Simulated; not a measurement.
# CH6BNSi: single points with varied inputs, part 2 of 2

Gaussian basis; the settings change from run to run. Earlier steps stand in the parts before.

## Step 5: RPBE/aug-pcseg-2

This run has charge +1, multiplicity 2, restricted open-shell orbitals.

in.yaml reads:

```yaml
crystal:
  periodic: [false, false, false]
  atoms:
    - {symbol: Si, position_ang: [-1.120018, 0.712525, -0.532170]}
    - {symbol: C, position_ang: [0.617107, 0.095402, -0.261093]}
    - {symbol: B, position_ang: [1.127533, -0.340565, 1.160578]}
    - {symbol: N, position_ang: [0.832980, -1.280684, 0.253828]}
    - {symbol: H, position_ang: [-1.774962, 0.070749, -1.709310]}
    - {symbol: H, position_ang: [-1.949274, 0.408503, 0.667075]}
    - {symbol: H, position_ang: [-1.105551, 2.183110, -0.761881]}
    - {symbol: H, position_ang: [1.358665, 0.426010, -0.992726]}
    - {symbol: H, position_ang: [1.497711, -0.131805, 2.263739]}
    - {symbol: H, position_ang: [0.598908, -2.194345, -0.085040]}
basis:
  gaussian: {orbitals: aug-pcseg-2}
total_charge: 1
magnetization: {spin_polarized: false, initial_magnetization: 1}
hamiltonian: {xc: {name: RPBE}}
```

Launch:

```
$ dft run in.yaml --threads 2 --pin off --events-out ev --progress --plain --max-ram 4352MiB
```

What it wrote:

```text
Functional definition: RPBE
  name "RPBE"
  cite "Hammer, Hansen & Nørskov, Phys. Rev. B 59, 7413 (1999) doi:10.1103/PhysRevB.59.7413"
  cite "Perdew, Burke & Ernzerhof, Phys. Rev. Lett. 77, 3865 (1996) doi:10.1103/PhysRevLett.77.3865"
  parameter kappa = 0.804
  parameter beta = 0.06672455060314922
  exchange = rpbe_x(kappa = kappa, mu = beta*pi^2/3)
  correlation = pbe_c(beta = beta)
1284 factors; their error is unknown
mean field evaluation 1: about -11142.8342 eV, gradient 1.0e2 eV
mean field evaluation 2: about -10861.7750 eV, gradient 2.4e2 eV
mean field evaluation 4: about -11162.3107 eV, gradient 4.5e1 eV
mean field evaluation 8: about -11167.6888 eV, gradient 1.9e1 eV
mean field evaluation 16: about -11169.4484 eV, gradient 1.0e-1 eV
mean field evaluation 32: about -11169.4025 eV, gradient 8.3e-6 eV
mean field evaluation 64: about -11132.0954 eV, gradient 6.0e1 eV
mean field evaluation 96: about -11169.3887 eV, gradient 2.6e0 eV
mean field -11169.40246837 eV, -410.4679698196 hartree, gradient 8.4e-6 eV, S^2 0.750000; 9 other end points of the search recorded, 0 dependent functions left out
reference -11169.40252253 eV, -410.4679718100 hartree; 19, 18 occupied and 307, 308 virtual orbitals, 1284 factors
Total energy: -11169.40252253 eV, -410.4679718100 hartree
```

Run time: 43 s. Hardware: 2 threads of Arm Neoverse V2, shared host; peak memory 0.89 GiB.

## Step 6: B2PLYP/def2-mTZVPP

Options: unrestricted orbitals, a point charge of 2.00 e beside it.

in.yaml, as its differences from that of step 5:

```diff
@@ -14,5 +14,4 @@
 basis:
-  gaussian: {orbitals: aug-pcseg-2}
-total_charge: 1
-magnetization: {spin_polarized: false, initial_magnetization: 1}
-hamiltonian: {xc: {name: RPBE}}
+  gaussian: {orbitals: def2-mTZVPP, point_charges: [{charge: 2.00, position_ang: [5.102, 0.190, 0.121]}]}
+magnetization: {spin_polarized: true, initial_magnetization: 0}
+hamiltonian: {xc: {name: B2PLYP}}
```

Launched as before.

What it wrote:

```text
Functional definition: B2PLYP
  name "B2PLYP"
  cite "Grimme, J. Chem. Phys. 124, 034108 (2006) doi:10.1063/1.2148954"
  cite "Becke, Phys. Rev. A 38, 3098 (1988) doi:10.1103/PhysRevA.38.3098"
  cite "Lee, Yang & Parr, Phys. Rev. B 37, 785 (1988) doi:10.1103/PhysRevB.37.785"
  parameter a = 0.53
  parameter c = 0.27
  exchange = (1 - a)*b88_x + a*exact_x
  correlation = (1 - c)*lyp_c + c*(mp2_os + mp2_ss)
1108 factors; integrals over basis functions are off by at most 1.2e-3 eV
mean field evaluation 1: about -11162.1550 eV, gradient 3.5e1 eV
mean field evaluation 2: about -11162.1781 eV, gradient 3.5e1 eV
mean field evaluation 4: about -11167.3808 eV, gradient 5.0e0 eV
mean field evaluation 8: about -11167.4925 eV, gradient 3.9e-1 eV
mean field evaluation 16: about -11167.4933 eV, gradient 1.4e-4 eV
mean field -11167.49326065 eV, -410.3978077302 hartree, gradient 5.4e-6 eV, S^2 0.000000; 0 other end points of the search recorded, 0 dependent functions left out
8 core orbitals not correlated: weight in the atoms' cores, before any rotation towards them, 1.000 or more for the frozen orbitals, at most 0.000 for the correlated occupied ones
reference -11167.49343524 eV, -410.3978141462 hartree; 11, 11 occupied and 100, 100 virtual orbitals, 1108 factors
second order -17.54667740 eV of doubles, -0.00000000 eV of singles
Total energy: -11172.23103814 eV, -410.5719178414 hartree
```

Run time: 4 s. Hardware: 2 threads of Arm Neoverse V2, shared host.

⟨S²⟩ 0.000.

## Step 7: wB97X/6-31G*

in.yaml, as its differences from that of step 6:

```diff
@@ -14,4 +14,3 @@
 basis:
-  gaussian: {orbitals: def2-mTZVPP, point_charges: [{charge: 2.00, position_ang: [5.102, 0.190, 0.121]}]}
-magnetization: {spin_polarized: true, initial_magnetization: 0}
-hamiltonian: {xc: {name: B2PLYP}}
+  gaussian: {orbitals: "6-31G*"}
+hamiltonian: {xc: {name: wB97X}}
```

Launched as before.

What it wrote:

```text
Functional definition: wB97X
  name "wB97X"
  cite "Chai & Head-Gordon, J. Chem. Phys. 128, 084106 (2008) doi:10.1063/1.2834918"
  cite "Becke, J. Chem. Phys. 107, 8554 (1997) doi:10.1063/1.475007"
  parameter omega = 0.3/bohr
  parameter cx = 0.157706
  parameter cx1 = 0.726479
  parameter cx2 = 1.04760
  parameter cx3 = -5.70635
  parameter cx4 = 13.2794
  parameter css1 = -4.33879
  parameter css2 = 18.2308
  parameter css3 = -31.7430
  parameter css4 = 17.2901
  parameter cos1 = 2.37031
  parameter cos2 = -11.3995
  parameter cos3 = 6.58405
  parameter cos4 = -3.78132
  # The coefficients of nought are those of the uniform gas.
  exchange = spin_sum(e_x_unif_sr(omega)*poly(b97_u_x, 1 - cx, cx1, cx2, cx3, cx4)) + cx*exact_x_sr(omega)
      + exact_x_lr(omega)
  correlation = spin_sum(e_c_pw_same_spin*poly(b97_u_same, 1, css1, css2, css3, css4))
      + integral(e_c_pw_opposite_spin*poly(b97_u_opposite, 1, cos1, cos2, cos3, cos4))
778 factors; integrals over basis functions are off by at most 1.1e-3 eV
230 factors; integrals over basis functions are off by at most 3.7e-6 eV
mean field evaluation 1: about -11172.8586 eV, gradient 3.7e1 eV
mean field evaluation 2: about -11173.3681 eV, gradient 3.5e1 eV
mean field evaluation 4: about -11175.8594 eV, gradient 1.8e0 eV
mean field evaluation 8: about -11176.0152 eV, gradient 8.0e-2 eV
mean field evaluation 16: about -11176.0153 eV, gradient 3.7e-5 eV
mean field -11176.01527492 eV, -410.7109859779 hartree, gradient 3.7e-5 eV, S^2 0.000000; 0 other end points of the search recorded, 0 dependent functions left out
reference -11176.01524769 eV, -410.7109849774 hartree; 19, 19 occupied and 57, 57 virtual orbitals, 778 factors
Total energy: -11176.01524769 eV, -410.7109849774 hartree
```

Run time: 3 s. Hardware: 2 threads of Arm Neoverse V2, shared host.

## Step 8: revPBE0/aug-pcseg-2

This run has charge -1, multiplicity 2, coordinates scaled by 0.96, D3(BJ) dispersion.

in.yaml reads:

```yaml
crystal:
  periodic: [false, false, false]
  atoms:
    - {symbol: Si, position_ang: [-1.075217, 0.684024, -0.510883]}
    - {symbol: C, position_ang: [0.592423, 0.091586, -0.250649]}
    - {symbol: B, position_ang: [1.082431, -0.326942, 1.114155]}
    - {symbol: N, position_ang: [0.799661, -1.229457, 0.243675]}
    - {symbol: H, position_ang: [-1.703963, 0.067919, -1.640938]}
    - {symbol: H, position_ang: [-1.871303, 0.392163, 0.640392]}
    - {symbol: H, position_ang: [-1.061329, 2.095786, -0.731406]}
    - {symbol: H, position_ang: [1.304319, 0.408969, -0.953017]}
    - {symbol: H, position_ang: [1.437803, -0.126532, 2.173189]}
    - {symbol: H, position_ang: [0.574952, -2.106571, -0.081638]}
basis:
  gaussian: {orbitals: aug-pcseg-2}
total_charge: -1
magnetization: {spin_polarized: true, initial_magnetization: 1}
hamiltonian: {xc: {name: revPBE0}, dispersion: d3bj}
output: {forces: true}
```

The command is unchanged.

What it wrote:

```text
Functional definition: revPBE0
  name "revPBE0"
  cite "Zhang & Yang, Phys. Rev. Lett. 80, 890 (1998) doi:10.1103/PhysRevLett.80.890"
  cite "Adamo & Barone, J. Chem. Phys. 110, 6158 (1999) doi:10.1063/1.478522"
  cite "Perdew, Burke & Ernzerhof, Phys. Rev. Lett. 77, 3865 (1996) doi:10.1103/PhysRevLett.77.3865"
  parameter a = 0.25
  parameter kappa = 1.245
  parameter beta = 0.06672455060314922
  exchange = (1 - a)*pbe_x(kappa = kappa, mu = beta*pi^2/3) + a*exact_x
  correlation = pbe_c(beta = beta)
1294 factors; their error is unknown
mean field evaluation 1: about -11168.4716 eV, gradient 3.4e1 eV
mean field evaluation 2: about -11127.1207 eV, gradient 8.2e1 eV
mean field evaluation 4: about -11175.1393 eV, gradient 8.6e0 eV
mean field evaluation 8: about -11175.5876 eV, gradient 2.4e-1 eV
mean field evaluation 16: about -11175.6135 eV, gradient 1.4e-2 eV
mean field evaluation 32: about -11175.6136 eV, gradient 1.5e-4 eV
mean field evaluation 64: about -11175.4039 eV, gradient 1.7e0 eV
mean field evaluation 96: about -11175.5198 eV, gradient 2.1e0 eV
a density is far from that of the atoms, so the factors are made again for it
2039 factors; integrals over basis functions are off by at most 9.1e-4 eV
mean field -11175.61403762 eV, -410.6962407792 hartree, gradient 4.4e-6 eV, S^2 0.750024; 0 other end points of the search recorded, 0 dependent functions left out
the calculation of the forces begins
reference -11175.61407083 eV, -410.6962419999 hartree; 20, 19 occupied and 306, 307 virtual orbitals, 2039 factors
Total energy: -11176.04402082 eV, -410.7120423704 hartree
Atom 0 at    -1.075217     0.684024    -0.510883 Å, force    -0.283474     0.075503    -0.112623 eV/Å
Atom 1 at     0.592423     0.091586    -0.250649 Å, force    -0.292197     0.968607    -0.803263 eV/Å
Atom 2 at     1.082431    -0.326942     1.114155 Å, force     0.878138     1.361079     2.333674 eV/Å
Atom 3 at     0.799661    -1.229457     0.243675 Å, force     0.000383    -1.898686    -0.573009 eV/Å
Atom 4 at    -1.703963     0.067919    -1.640938 Å, force    -0.612258    -0.496216    -0.988767 eV/Å
Atom 5 at    -1.871303     0.392163     0.640392 Å, force    -0.754555    -0.227455     1.009868 eV/Å
Atom 6 at    -1.061329     2.095786    -0.731406 Å, force    -0.045417     1.315207    -0.210588 eV/Å
Atom 7 at     1.304319     0.408969    -0.953017 Å, force     1.128708     0.600697    -1.120838 eV/Å
Atom 8 at     1.437803    -0.126532     2.173189 Å, force     0.404180     0.268829     1.218213 eV/Å
Atom 9 at     0.574952    -2.106571    -0.081638 Å, force    -0.423507    -1.967566    -0.752666 eV/Å
Dipole moment:    -1.642818     1.368546    -0.815953 e Å
```

Run time: 4.5 min. Hardware: 2 threads of Arm Neoverse V2, shared host; peak memory 2.1 GiB.

Largest force 2.841 eV/Å, ⟨S²⟩ 0.750.

## Step 9: The runs in one table

```
               level  charge  multiplicity               geometry  functions  energy (eV)     time
        wB97/pcseg-2       0             1                 shaken        208   -11172.629      7 s
     r2SCAN0/cc-pVTZ       0             1                relaxed        208   -11175.938    7.5 s
r2SCAN50/aug-cc-pVDZ       0             1                 scaled        150   -11173.960     21 s
    RPBE/aug-pcseg-2       1             2                relaxed        326   -11169.403     43 s
  B2PLYP/def2-mTZVPP       0             1  relaxed, point charge        119   -11172.231      4 s
        wB97X/6-31G*       0             1                relaxed         76   -11176.015      3 s
 revPBE0/aug-pcseg-2      -1             2                 scaled        326   -11176.044  4.5 min
```

## Step 10: Results

The summary covers parts 1 to 2.

```
                                         quantity                         value
                                             runs                             7
                                         quickest             wB97X/6-31G*, 3 s
                                          slowest  revPBE0/aug-pcseg-2, 4.5 min
spread of total energies, same state and geometry                        0.1 eV
```

What this shows: Run time spans a factor of 89, from wB97X/6-31G* to revPBE0/aug-pcseg-2. The jobs differ in tasks and options as well as level. At the PBE0-D4/def2-TZVP geometry and in the same state, runs without warnings or point charges leave forces up to 0.24 eV/Å (r2SCAN0/cc-pVTZ), against 23.8 eV/Å where the atoms were moved.
